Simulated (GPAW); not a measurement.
The system is Co3Ir.

```
CELL_PARAMETERS angstrom
3.58256 0.00000 0.00000
0.00000 3.58256 0.00000
0.00000 0.00000 3.58256
ATOMIC_POSITIONS crystal
Ir 0.00000 0.00000 0.00000
Co 0.50000 0.50000 0.00000
Co 0.50000 0.00000 0.50000
Co 0.00000 0.50000 0.50000
```

The cell comes from a database or a generator and needn't be the stable form of this composition.

Base run:

* Program: GPAW 26.7.0
* Functional: PBEsol
* Potentials or basis: PAW data sets generated in the run's folder for this functional
* Cutoff: 600 eV
* Basis: pw
* k mesh: 8 × 8 × 8
* Occupations: fermi-dirac, width 0.05 eV
* Spin: collinear spin, ferromagnetic start
* Starting moments: [0.6, 2.0, 2.0, 2.0] μB
* Hubbard terms: Co d U = 8 eV

Its results: pressure 44.2 GPa; net moment 7.48 μB per cell; site moments Ir +0.06; Co +2.50 μB.

Question: The run is repeated on the same cell with these changes: hubbard terms from Co d U = 8 eV to Co d U = 6 eV. What comes out?

Answer: Pressure 32.1 GPa; net moment 7.08 μB per cell; site moments Ir +0.21; Co +2.34 μB.

Caveats: the pressure on the cell as given is tens of GPa; the U is typed as a test and isn't derived for this compound.

Cost: of two timed runs behind this (PBEsol+U band structure; inputs of 4 atoms), the shorter took 6.8 min of wall time and the longer 7.3 min, on one thread of Arm Neoverse V1. The hosts were shared with other jobs.
